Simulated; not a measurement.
# CO2: a listed cell, distorted in several ways, part 2 of 2

Aim: see how energy, forces, stress and gap of CO2 answer to moves of single atoms, random distortions, further strains and shifts, distortions that keep the symmetry, other functionals. Nothing is relaxed unless a step says so.

DFT PBE, scalar-relativistic, plane waves, PAW. The steps go on from the part before.

## 6. A change within a subgroup

Against the listed cell: strain xx, yy, zz, yz, xz, xy = +2.4, -5.0, -1.4, +0.0, -4.0, +0.0 %; atoms moved by 0.25 Å root mean square, at most 0.33 Å.

input.yaml

```yaml
crystal:
  lattice:
    - [2.6984614035, -2.267460117, -0.1054364492]
    - [2.6984614035, 2.267460117, -0.1054364492]
    - [-0.2634869964, 0.0, 6.4922537195]
  atoms:
    - { symbol: C, position: [0.0462653446, 0.075121378, -0.0093400966] }
    - { symbol: C, position: [0.575121378, 0.5462653446, 0.4906599034] }
    - { symbol: O, position: [0.7776648529, 0.141761474, 0.9095935355] }
    - { symbol: O, position: [0.1759359518, 0.7832509987, 0.0997465611] }
    - { symbol: O, position: [0.641761474, 0.2776648529, 0.4095935355] }
    - { symbol: O, position: [0.2832509987, 0.6759359518, 0.5997465611] }
basis:
  ecutwfc: 420
kpoints:
  mp_grid: { grid: [6, 6, 4] }
hamiltonian:
  xc: pbe
scf:
  occupations: { method: gaussian, width: 0.02 }
output:
  forces: true
  stress: true
  eigenvalues: true
```

What it wrote, shortened:

```text
Warning: RAYON_NUM_THREADS=1 ignored (pool sized by the plan → 1); use --threads N
[...]
Pseudopotentials: kind: paw
Pseudopotential: C, paw, valence charge 4, recommended cutoff 420 eV (normal), C.paw
Pseudopotential: O, paw, valence charge 6, recommended cutoff 420 eV (normal), O.paw
Functional definition: PBE
[...]
Crystal: 6 atoms, lattice volume = 79.322 Å³
Basis set: ecut = 420 eV, 1533 PW (Γ), exchange–correlation on 48×48×90 points (8 copies of the dense FFT grid, shifted against one another)
Bands: 22, of which v1, the nominal top of the filled ones, is band 16 counted from 1 (15 counted from 0)
Symmetry: 2 space group operations
Space group: Cc (ITA 9), of the structure as read, at distance tolerance 4.3e-5 Å
k-points: 47 of 144 (time reversal used)
[...]
SCF iter   1: F=—  HF=-2763.401296 eV  |F-HF|=—  |Δ(HF+E_count)|=         —  Δρ=1.37e-2  dr2=1.25e-1  ethr=1.77e-3  ⟨swp⟩=6.3  Hψ=5273  notcnv=0
[...]
SCF converged after 8 iterations
Free energy (F): -2763.390794 eV
[...]
E sigma→0 (E₀):  -2763.390794 eV
Fermi energy:    0.833123 eV
[...]
--- Forces (eV/Å), atoms counted from 1 ---
  atom   1  C      0.16217368   -15.36854759    10.99567290
  atom   2  C      0.16217368    15.36854759    10.99567290
  atom   3  O     -4.72088954    14.47488247   -10.10760619
  atom   4  O      4.55875508     0.79978668    -0.88805564
  atom   5  O     -4.72088954   -14.47488247   -10.10760619
  atom   6  O      4.55875508    -0.79978668    -0.88805564
[...]
--- Stress (GPa, compression-positive) ---
        2.092285       0.000000      23.462919
        0.000000      42.629047       0.000000
       23.462916       0.000000      19.771074
  P = ⅓ Tr σ = 21.4975 GPa (214.975 kbar)
--- Band table (eV; the first three rows and the last of 47) ---
  k-point 0: bands = ["-23.6929", "-23.6113", "-18.7136", "-18.7064", "-6.7168", "-6.6279", "-6.3663", "-5.7855", "-5.5833", "-5.5791", "-4.7669", "-4.6040", "-1.3583", "-0.9547", "-0.5609", "-0.4719", "1.8875", "2.2259", "6.5498", "7.3158"]
[...]
```

It took 6 s on 1 thread of an Arm CPU, shared host; peak memory 0.35 GiB.

## 7. Another functional, on a distorted cell: PBEsol

The change: strain xx, yy, zz, yz, xz, xy = +3.1, +3.1, +3.1, +0.0, +0.0, +0.0 %.

input.yaml

```yaml
crystal:
  lattice:
    - [2.7167019092, -2.4605512594, 0.0]
    - [2.7167019092, 2.4605512594, 0.0]
    - [0.0, 0.0, 6.789071821]
  atoms:
    - { symbol: C, position: [0.0, 0.0, 0.0] }
    - { symbol: C, position: [0.5, 0.5, 0.5] }
    - { symbol: O, position: [0.80650857, 0.19349143, 0.89184339] }
    - { symbol: O, position: [0.19349143, 0.80650857, 0.10815661] }
    - { symbol: O, position: [0.69349143, 0.30650857, 0.39184339] }
    - { symbol: O, position: [0.30650857, 0.69349143, 0.60815661] }
basis:
  ecutwfc: 420
kpoints:
  mp_grid: { grid: [6, 6, 4] }
hamiltonian:
  xc: pbesol
scf:
  occupations: { method: gaussian, width: 0.02 }
output:
  forces: true
  stress: true
  eigenvalues: true
```

What it wrote, shortened:

```text
Warning: RAYON_NUM_THREADS=1 ignored (pool sized by the plan → 1); use --threads N
[...]
[... 3 set-up lines as earlier in the session ...]
Functional definition: PBEsol
[...]
Crystal: 6 atoms, lattice volume = 90.764 Å³
Basis set: ecut = 420 eV, 1747 PW (Γ), exchange–correlation on 50×50×96 points (8 copies of the dense FFT grid, shifted against one another)
Bands: 22, of which v1, the nominal top of the filled ones, is band 16 counted from 1 (15 counted from 0)
[... 2 set-up lines as earlier in the session ...]
k-points: 39 of 144
[...]
SCF iter   1: F=—  HF=-2734.235368 eV  |F-HF|=—  |Δ(HF+E_count)|=         —  Δρ=8.48e-3  dr2=4.32e-2  ethr=1.77e-3  ⟨swp⟩=6.4  Hψ=4166  notcnv=0
[...]
SCF iter   6: F=-2734.226502 eV  HF=-2734.226502 eV  |F-HF|=1.09e-8  |Δ(HF+E_count)|=   1.43e-6  Δρ=5.45e-6  dr2=8.04e-9  ethr=3.13e-10  ⟨swp⟩=7.2  Hψ=3681  notcnv=0
[...]
SCF converged after 6 iterations
Free energy (F): -2734.226502 eV
[...]
E sigma→0 (E₀):  -2734.226502 eV
Fermi energy:    1.004217 eV
[...]
--- Forces (eV/Å), atoms counted from 1 ---
  atom   1  C     -0.00000000     0.00000000     0.00000000
  atom   2  C     -0.00000000    -0.00000000    -0.00000000
  atom   3  O     -0.00000000    -2.60782717     2.02041017
  atom   4  O      0.00000000     2.60782717    -2.02041017
  atom   5  O     -0.00000000     2.60782717     2.02041017
  atom   6  O      0.00000000    -2.60782717    -2.02041017
[...]
--- Stress (GPa, compression-positive) ---
        0.591598       0.000000       0.000000
        0.000000     -16.995034       0.000000
        0.000000       0.000000      -9.980949
  P = ⅓ Tr σ = -8.7948 GPa (-87.948 kbar)
--- Band table (eV; the first three rows and the last of 39) ---
[... band rows left out ...]
[...]
```

It took 3.5 s on 1 thread of an Arm CPU, shared host; peak memory 0.33 GiB.

## 8. A change within a subgroup

What differs from the listed cell: strain xx, yy, zz, yz, xz, xy = +4.5, +2.7, -5.4, -2.8, +0.0, +0.0 %; atoms moved by 0.03 Å root mean square, at most 0.05 Å.

input.yaml

```yaml
crystal:
  lattice:
    - [2.7538946167, -2.4509778731, 0.0668465874]
    - [2.7538946167, 2.4509778731, -0.0668465874]
    - [0.0, -0.1844408975, 6.2294913124]
  atoms:
    - { symbol: C, position: [0.0016388974, 0.0016388974, 0.0] }
    - { symbol: C, position: [0.4910522498, 0.4910522498, 0.5] }
    - { symbol: O, position: [0.8056983962, 0.1943826489, 0.8868885614] }
    - { symbol: O, position: [0.1943826489, 0.8056983962, 0.1131114386] }
    - { symbol: O, position: [0.6968667879, 0.3103610197, 0.393391935] }
    - { symbol: O, position: [0.3103610197, 0.6968667879, 0.606608065] }
basis:
  ecutwfc: 420
kpoints:
  mp_grid: { grid: [6, 6, 4] }
hamiltonian:
  xc: pbe
scf:
  occupations: { method: gaussian, width: 0.02 }
output:
  forces: true
  stress: true
  eigenvalues: true
  populations: true
```

What it wrote, shortened:

```text
Warning: RAYON_NUM_THREADS=1 ignored (pool sized by the plan → 1); use --threads N
[...]
[... 4 set-up lines as earlier in the session ...]
[...]
Crystal: 6 atoms, lattice volume = 84.027 Å³
Basis set: ecut = 420 eV, 1625 PW (Γ), exchange–correlation on 50×50×90 points (8 copies of the dense FFT grid, shifted against one another)
Bands: 22, of which v1, the nominal top of the filled ones, is band 16 counted from 1 (15 counted from 0)
[... 1 set-up line as earlier in the session ...]
Space group: C2 (ITA 5), of the structure as read, at distance tolerance 4.4e-5 Å
k-points: 47 of 144 (time reversal used)
[...]
SCF iter   1: F=—  HF=-2769.245904 eV  |F-HF|=—  |Δ(HF+E_count)|=         —  Δρ=4.15e-3  dr2=5.35e-3  ethr=1.77e-3  ⟨swp⟩=6.3  Hψ=5122  notcnv=0
[...]
SCF converged after 7 iterations
Free energy (F): -2769.248875 eV
[...]
E sigma→0 (E₀):  -2769.248875 eV
Fermi energy:    1.652572 eV
[...]
--- Forces (eV/Å), atoms counted from 1 ---
  atom   1  C     -0.16268877     0.00000000     0.00000000
  atom   2  C      0.47133361    -0.00000000     0.00000000
  atom   3  O      0.07923278    -3.41011349     2.62168415
  atom   4  O      0.07923278     3.41011349    -2.62168415
  atom   5  O     -0.23352956    -3.91389228    -2.67696249
  atom   6  O     -0.23352956     3.91389228     2.67696249
[...]
--- Stress (GPa, compression-positive) ---
        1.680670       0.000000      -0.000000
        0.000000       3.460072      19.784809
       -0.000000      19.784785       2.055837
  P = ⅓ Tr σ = 2.3989 GPa (23.989 kbar)
--- Band table (eV; the first three rows and the last of 47) ---
[... band rows left out ...]
[...]
--- Löwdin populations: 6 sites ---
  site symbol       q [e]
     0      C      3.2535
     1      C      3.2095
     2      O      6.2737
     3      O      6.2737
     4      O      6.2717
     5      O      6.2717
  spilling = 0.013943 (of n_electrons = 32.000000)
```

Run time: 9.7 s. Hardware: 1 thread of an Arm CPU, shared host; peak memory 0.35 GiB.

By site:

| atom | Löwdin electrons |
| --- | --- |
| C1 | 3.25 |
| C2 | 3.21 |
| O3 | 6.27 |
| O4 | 6.27 |
| O5 | 6.27 |
| O6 | 6.27 |

The Löwdin counts miss 0.45 of the 32 electrons, which the atomic orbitals do not span, so they are no charges.

## 9. All points side by side

The summary covers parts 1 to 2.

| step | case | energy (meV/atom) | pressure (GPa) | largest force (eV/Å) | gap on the mesh (eV) |
| --- | --- | --- | --- | --- | --- |
|  | listed cell | 0 | 2.7 | 0.14 | 6.64 |
| 3 | a single atom displaced | +356.8 | 22.9 | 30.04 | 6.79 |
| 4 | a distortion that keeps the symmetry | +3.3 | -4.3 | 2.03 | 6.31 |
| 5 | random moves and strain, cell strained | +117.7 | 21.2 | 8.42 | 7.10 |
| 6 | a change within a subgroup | +1049.9 | 21.5 | 18.90 | 2.11 |
| 7 | another functional, on a distorted cell: PBEsol | n/a | -8.8 | 3.30 | 6.19 |
| 8 | a change within a subgroup | +73.5 | 2.4 | 4.75 | 6.34 |

Energies are counted from the listed cell, with the smearing taken to zero. Other atoms or functionals have another zero of energy (n/a). 

At the listed geometry the pressure is 2.7 GPa and the largest force 0.14 eV/Å: not this functional's equilibrium. The comparable points lie above the listed cell. The costliest is step 6, at 1050 meV/atom. Among the distorted cells of the listed formula and level the largest force, 30.04 eV/Å, acts on O5 in step 3. Among the distorted cells of the listed formula and level the gap runs from 2.11 eV to 7.10 eV. Where forces pass 15 eV/Å atoms stand far too close, the PAW spheres overlap strongly and those numbers are rough.

These are semilocal Kohn-Sham gaps, which aren't the measured quantity. Such gaps usually fall short of the measured ones.
